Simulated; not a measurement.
**Br2H3HfNO: single points with varied inputs**

How do the results and run time of Br2H3HfNO respond when the settings are drawn wide?

Computed with an electronic-structure code, Gaussian basis. Level: the settings change from run to run.

## Step 1: The geometry

An earlier PBE0-D4 in a triple-zeta def2 set relaxation fixed the geometry. Hf takes a core potential in def2 sets; no spin-orbit term is included.

SMILES `[NH2][Hf]([OH])([Br])[Br]`, 8 atoms, charge 0, spin multiplicity 1.

Atoms are counted from 1 here; the program's logs count them from 0.

Bond lengths: N1–Hf2 2.004 Å, N1–H6 1.011 Å, N1–H7 1.010 Å, Hf2–O3 1.893 Å, Hf2–Br4 2.518 Å, Hf2–Br5 2.518 Å, O3–H8 0.953 Å. Angles: Hf2–N1–H6 125.1°, Hf2–N1–H7 125.7°, H6–N1–H7 109.2°, N1–Hf2–O3 105.0°, N1–Hf2–Br4 109.1°, N1–Hf2–Br5 109.1°, O3–Hf2–Br4 112.1°, O3–Hf2–Br5 112.1°, Br4–Hf2–Br5 109.3°, Hf2–O3–H8 165.1°.

## Step 2: wB97X/def2-SVP

Set apart from the defaults: unrestricted orbitals, atoms shaken by 0.15 Å.

Input file in.yaml:

```yaml
crystal:
  periodic: [false, false, false]
  atoms:
    - {symbol: N, position_ang: [-1.114355, 0.703356, 0.988432]}
    - {symbol: Hf, position_ang: [0.264969, 0.091111, -0.484109]}
    - {symbol: O, position_ang: [0.938229, -1.366919, 0.412468]}
    - {symbol: Br, position_ang: [-1.500123, -0.871471, -2.355317]}
    - {symbol: Br, position_ang: [1.481352, 1.457327, -1.228481]}
    - {symbol: H, position_ang: [-1.718889, 1.575587, 0.580312]}
    - {symbol: H, position_ang: [-0.957068, 0.605735, 1.911831]}
    - {symbol: H, position_ang: [1.688218, -2.220982, 0.750828]}
basis:
  gaussian: {orbitals: def2-SVP}
magnetization: {spin_polarized: true, initial_magnetization: 0}
hamiltonian: {xc: {name: wB97X}}
output: {forces: true}
```

Command:

```sh
$ dft run in.yaml --threads 4 --pin off --events-out ev --progress --plain --max-ram 10444MiB
```

Standard output, cut to the lines that bear on the results:

```text
Functional definition: wB97X
  name "wB97X"
  cite "Chai & Head-Gordon, J. Chem. Phys. 128, 084106 (2008) doi:10.1063/1.2834918"
  cite "Becke, J. Chem. Phys. 107, 8554 (1997) doi:10.1063/1.475007"
[...]
  # The coefficients of nought are those of the uniform gas.
[...]
      + exact_x_lr(omega)
[...]
      + integral(e_c_pw_opposite_spin*poly(b97_u_opposite, 1, cos1, cos2, cos3, cos4))
1355 factors; integrals over basis functions are off by at most 1.3e-3 eV
297 factors; integrals over basis functions are off by at most 1.1e-5 eV
[...]
mean field -144967.70210178 eV, -5327.4647896026 hartree, gradient 4.6e-5 eV, S^2 0.000000; 0 other end points of the search recorded, 0 dependent functions left out
[...]
reference -144967.70204137 eV, -5327.4647873827 hartree; 50, 50 occupied and 89, 89 virtual orbitals, 1355 factors
Total energy: -144967.70204137 eV, -5327.4647873827 hartree
Atom 0 at    -1.114355     0.703356     0.988432 Å, force    -0.696760     3.024858    -7.613312 eV/Å
Atom 1 at     0.264969     0.091111    -0.484109 Å, force   -17.838864   -14.660415     7.181496 eV/Å
Atom 2 at     0.938229    -1.366919     0.412468 Å, force     5.702448    -6.286692     2.809436 eV/Å
Atom 3 at    -1.500123    -0.871471    -2.355317 Å, force     1.169976     0.689173     0.786601 eV/Å
Atom 4 at     1.481352     1.457327    -1.228481 Å, force    13.811338    15.322993    -8.116467 eV/Å
Atom 5 at    -1.718889     1.575587     0.580312 Å, force     1.732538    -2.724453     2.288326 eV/Å
Atom 6 at    -0.957068     0.605735     1.911831 Å, force     0.031516     0.144687     4.414750 eV/Å
Atom 7 at     1.688218    -2.220982     0.750828 Å, force    -3.912192     4.489850    -1.750830 eV/Å
Dipole moment:     0.978788     0.281312     0.616723 e Å
```

Run time: 10 s. Hardware: 4 threads of Intel Xeon Platinum 8488C, shared host; peak memory 0.92 GiB.

Largest force 24.181 eV/Å, dipole 5.72 D, ⟨S²⟩ 0.000.

## Step 3: BLYP/def2-SVP

Set apart from the defaults: D3(BJ) with three-body dispersion.

Input file in.yaml:

```yaml
crystal:
  periodic: [false, false, false]
  atoms:
    - {symbol: N, position_ang: [-0.973069, 0.818064, 0.826251]}
    - {symbol: Hf, position_ang: [0.218969, -0.058388, -0.525651]}
    - {symbol: O, position_ang: [1.106164, -1.434158, 0.424540]}
    - {symbol: Br, position_ang: [-1.191016, -0.962064, -2.406261]}
    - {symbol: Br, position_ang: [1.826269, 1.650972, -1.439983]}
    - {symbol: H, position_ang: [-1.589025, 1.598318, 0.640364]}
    - {symbol: H, position_ang: [-1.055890, 0.554002, 1.797729]}
    - {symbol: H, position_ang: [1.657586, -2.166747, 0.683020]}
basis:
  gaussian: {orbitals: def2-SVP}
hamiltonian: {xc: {name: BLYP}, dispersion: d3bjatm}
output: {forces: true}
```

Same command.

Standard output, cut to the lines that bear on the results:

```text
Functional definition: BLYP
  name "BLYP"
  cite "Becke, Phys. Rev. A 38, 3098 (1988) doi:10.1103/PhysRevA.38.3098"
  cite "Lee, Yang & Parr, Phys. Rev. B 37, 785 (1988) doi:10.1103/PhysRevB.37.785"
[...]
1493 factors; their error is unknown
[...]
mean field -144972.76340176 eV, -5327.6507889464 hartree, gradient 3.9e-5 eV, S^2 0.000000; 0 other end points of the search recorded, 0 dependent functions left out
[...]
reference -144972.76383760 eV, -5327.6508049631 hartree; 50, 50 occupied and 89, 89 virtual orbitals, 1493 factors
Total energy: -144973.23229156 eV, -5327.6680203286 hartree
Atom 0 at    -0.973069     0.818064     0.826251 Å, force     0.165215    -0.128980    -0.166942 eV/Å
Atom 1 at     0.218969    -0.058388    -0.525651 Å, force    -0.039133     0.215285    -0.459804 eV/Å
Atom 2 at     1.106164    -1.434158     0.424540 Å, force    -0.069129     0.009850     0.189100 eV/Å
Atom 3 at    -1.191016    -0.962064    -2.406261 Å, force    -0.235294    -0.134734    -0.295345 eV/Å
Atom 4 at     1.826269     1.650972    -1.439983 Å, force     0.246798     0.282911    -0.140976 eV/Å
Atom 5 at    -1.589025     1.598318     0.640364 Å, force    -0.463451     0.576681    -0.111908 eV/Å
Atom 6 at    -1.055890     0.554002     1.797729 Å, force    -0.093807    -0.160373     0.726105 eV/Å
Atom 7 at     1.657586    -2.166747     0.683020 Å, force     0.488800    -0.660641     0.259770 eV/Å
Dipole moment:    -0.026964    -0.225195     0.692862 e Å
```

Run time: 1.4 s. Hardware: 4 threads of Intel Xeon Platinum 8488C, shared host; peak memory 0.48 GiB.

Largest force 0.862 eV/Å, dipole 3.50 D.

## Step 4: revPBE/x2c-TZVPPall

Set apart from the defaults: atoms shaken by 0.08 Å, a point charge of 1.00 e beside it, D4 dispersion, high accuracy.

Input file in.yaml:

```yaml
crystal:
  periodic: [false, false, false]
  atoms:
    - {symbol: N, position_ang: [-1.056352, 0.718203, 0.930345]}
    - {symbol: Hf, position_ang: [0.233955, -0.173176, -0.628574]}
    - {symbol: O, position_ang: [0.996667, -1.421185, 0.459823]}
    - {symbol: Br, position_ang: [-1.226710, -0.958460, -2.496323]}
    - {symbol: Br, position_ang: [1.780921, 1.724068, -1.487226]}
    - {symbol: H, position_ang: [-1.652375, 1.630572, 0.651096]}
    - {symbol: H, position_ang: [-1.033867, 0.524493, 1.774052]}
    - {symbol: H, position_ang: [1.668358, -2.214736, 0.622970]}
basis:
  gaussian: {orbitals: x2c-TZVPPall, point_charges: [{charge: 1.00, position_ang: [5.343, -0.043, 0.858]}]}
hamiltonian: {xc: {name: revPBE}, dispersion: d4}
accuracy: high
output: {forces: true}
```

Launched as before.

Standard output, cut to the lines that bear on the results:

```text
Functional definition: revPBE
  name "revPBE"
  cite "Zhang & Yang, Phys. Rev. Lett. 80, 890 (1998) doi:10.1103/PhysRevLett.80.890"
  cite "Perdew, Burke & Ernzerhof, Phys. Rev. Lett. 77, 3865 (1996) doi:10.1103/PhysRevLett.77.3865"
[...]
4692 factors; integrals over basis functions are off by at most 9.9e-8 eV
[...]
mean field -555794.36155089 eV, -20425.0660560460 hartree, gradient 3.6e-8 eV, S^2 0.000000; 0 other end points of the search recorded, 0 dependent functions left out
[...]
reference -555794.36155890 eV, -20425.0660563405 hartree; 80, 80 occupied and 217, 217 virtual orbitals, 4692 factors
Total energy: -555794.77878400 eV, -20425.0813890802 hartree
Relativity: scalar
Atom 0 at    -1.056352     0.718203     0.930345 Å, force     0.052376     3.823519   -13.920132 eV/Å
Atom 1 at     0.233955    -0.173176    -0.628574 Å, force    -3.400239     3.834018     0.626000 eV/Å
Atom 2 at     0.996667    -1.421185     0.459823 Å, force     3.961299    -4.493414     1.736915 eV/Å
Atom 3 at    -1.226710    -0.958460    -2.496323 Å, force     0.209799    -0.080491     0.106322 eV/Å
Atom 4 at     1.780921     1.724068    -1.487226 Å, force    -0.031659    -0.642549     0.297191 eV/Å
Atom 5 at    -1.652375     1.630572     0.651096 Å, force     1.675752    -2.765553     1.151891 eV/Å
Atom 6 at    -1.033867     0.524493     1.774052 Å, force     0.012961    -2.159227    10.510415 eV/Å
Atom 7 at     1.668358    -2.214736     0.622970 Å, force    -2.411102     2.335803    -0.432626 eV/Å
Dipole moment:    -0.246488    -0.448423     0.284296 e Å
```

It took 27 s on 4 threads of Intel Xeon Platinum 8488C, shared host; peak memory 2.3 GiB.

Largest force 14.436 eV/Å, dipole 2.81 D.

## Step 5: CAM-B3LYP/def2-mTZVP

Options: atoms shaken by 0.08 Å, finite nuclei.

Input file in.yaml:

```yaml
crystal:
  periodic: [false, false, false]
  atoms:
    - {symbol: N, position_ang: [-1.182844, 0.950354, 0.860038]}
    - {symbol: Hf, position_ang: [0.267250, -0.209882, -0.603100]}
    - {symbol: O, position_ang: [0.999605, -1.381702, 0.404927]}
    - {symbol: Br, position_ang: [-1.048131, -0.995175, -2.449302]}
    - {symbol: Br, position_ang: [1.895592, 1.579894, -1.515465]}
    - {symbol: H, position_ang: [-1.599411, 1.620771, 0.658467]}
    - {symbol: H, position_ang: [-0.994053, 0.504515, 1.736873]}
    - {symbol: H, position_ang: [1.633003, -2.223155, 0.562420]}
basis:
  gaussian: {orbitals: def2-mTZVP, nuclear_model: gaussian}
hamiltonian: {xc: {name: CAM-B3LYP}}
output: {forces: true}
```

Same command.

Standard output, cut to the lines that bear on the results:

```text
Functional definition: CAM-B3LYP
  name "CAM-B3LYP"
  cite "Yanai, Tew & Handy, Chem. Phys. Lett. 393, 51 (2004) doi:10.1016/j.cplett.2004.06.011"
  cite "Iikura, Tsuneda, Yanai & Hirao, J. Chem. Phys. 115, 3540 (2001) doi:10.1063/1.1383587"
  cite "Becke, Phys. Rev. A 38, 3098 (1988) doi:10.1103/PhysRevA.38.3098"
  cite "Lee, Yang & Parr, Phys. Rev. B 37, 785 (1988) doi:10.1103/PhysRevB.37.785"
  cite "Vosko, Wilk & Nusair, Can. J. Phys. 58, 1200 (1980) doi:10.1139/p80-159"
[...]
  # Exact exchange under (alpha + beta erf(omega r))/r, Becke's under what is left of 1/r.
[...]
1515 factors; integrals over basis functions are off by at most 1.2e-3 eV
431 factors; integrals over basis functions are off by at most 1.2e-5 eV
[...]
mean field -144993.55404872 eV, -5328.4148311298 hartree, gradient 2.1e-5 eV, S^2 0.000000; 0 other end points of the search recorded, 0 dependent functions left out
[...]
reference -144993.55418579 eV, -5328.4148361669 hartree; 50, 50 occupied and 110, 110 virtual orbitals, 1515 factors
Total energy: -144993.55418579 eV, -5328.4148361669 hartree
Atom 0 at    -1.182844     0.950354     0.860038 Å, force    12.087696   -17.143868     0.638815 eV/Å
Atom 1 at     0.267250    -0.209882    -0.603100 Å, force    -4.994919     9.771152    -1.830838 eV/Å
Atom 2 at     0.999605    -1.381702     0.404927 Å, force     6.197545    -9.244493     5.280792 eV/Å
Atom 3 at    -1.048131    -0.995175    -2.449302 Å, force    -0.985053    -0.963119    -1.544542 eV/Å
Atom 4 at     1.895592     1.579894    -1.515465 Å, force    -0.133547    -0.531868     0.184718 eV/Å
Atom 5 at    -1.599411     1.620771     0.658467 Å, force    -8.942095    14.084708    -3.092533 eV/Å
Atom 6 at    -0.994053     0.504515     1.736873 Å, force    -0.920485     1.058895     0.683426 eV/Å
Atom 7 at     1.633003    -2.223155     0.562420 Å, force    -2.309141     2.968592    -0.319838 eV/Å
Dipole moment:     0.300081    -0.814264     0.463188 e Å
```

Wall time 3.8 s (4 threads of Intel Xeon Platinum 8488C, shared host); peak memory 0.64 GiB.

Largest force 20.986 eV/Å, dipole 4.72 D.

## Step 6: r2SCANh/def2-SVPD

Options: unrestricted orbitals, finite nuclei, high accuracy.

Input file in.yaml:

```yaml
crystal:
  periodic: [false, false, false]
  atoms:
    - {symbol: N, position_ang: [-0.973069, 0.818064, 0.826251]}
    - {symbol: Hf, position_ang: [0.218969, -0.058388, -0.525651]}
    - {symbol: O, position_ang: [1.106164, -1.434158, 0.424540]}
    - {symbol: Br, position_ang: [-1.191016, -0.962064, -2.406261]}
    - {symbol: Br, position_ang: [1.826269, 1.650972, -1.439983]}
    - {symbol: H, position_ang: [-1.589025, 1.598318, 0.640364]}
    - {symbol: H, position_ang: [-1.055890, 0.554002, 1.797729]}
    - {symbol: H, position_ang: [1.657586, -2.166747, 0.683020]}
basis:
  gaussian: {orbitals: def2-SVPD, nuclear_model: gaussian}
magnetization: {spin_polarized: true, initial_magnetization: 0}
hamiltonian: {xc: {name: r2SCANh}}
accuracy: high
```

Launched as before.

Standard output, cut to the lines that bear on the results:

```text
Functional definition: r2SCANh
  name "r2SCANh"
  cite "Bursch, Neugebauer, Ehlert & Grimme, J. Chem. Phys. 156, 134105 (2022) doi:10.1063/5.0086040"
  cite "Furness, Kaplan, Ning, Perdew & Sun, J. Phys. Chem. Lett. 11, 8208 (2020) doi:10.1021/acs.jpclett.0c02405"
  cite "Furness, Kaplan, Ning, Perdew & Sun, J. Phys. Chem. Lett. 11, 9248 (2020) doi:10.1021/acs.jpclett.0c03077"
  parent r2scan
[...]
3531 factors; integrals over basis functions are off by at most 6.2e-9 eV
[...]
mean field -144970.45680779 eV, -5327.5660231812 hartree, gradient 6.0e-8 eV, S^2 0.000000; 0 other end points of the search recorded, 0 dependent functions left out
reference -144970.45683140 eV, -5327.5660240489 hartree; 50, 50 occupied and 134, 134 virtual orbitals, 3531 factors
Total energy: -144970.45683140 eV, -5327.5660240489 hartree
```

Wall time 27 s (4 threads of Intel Xeon Platinum 8488C, shared host); peak memory 2 GiB.

⟨S²⟩ 0.000.

(Part 1 of 2 ends here.)
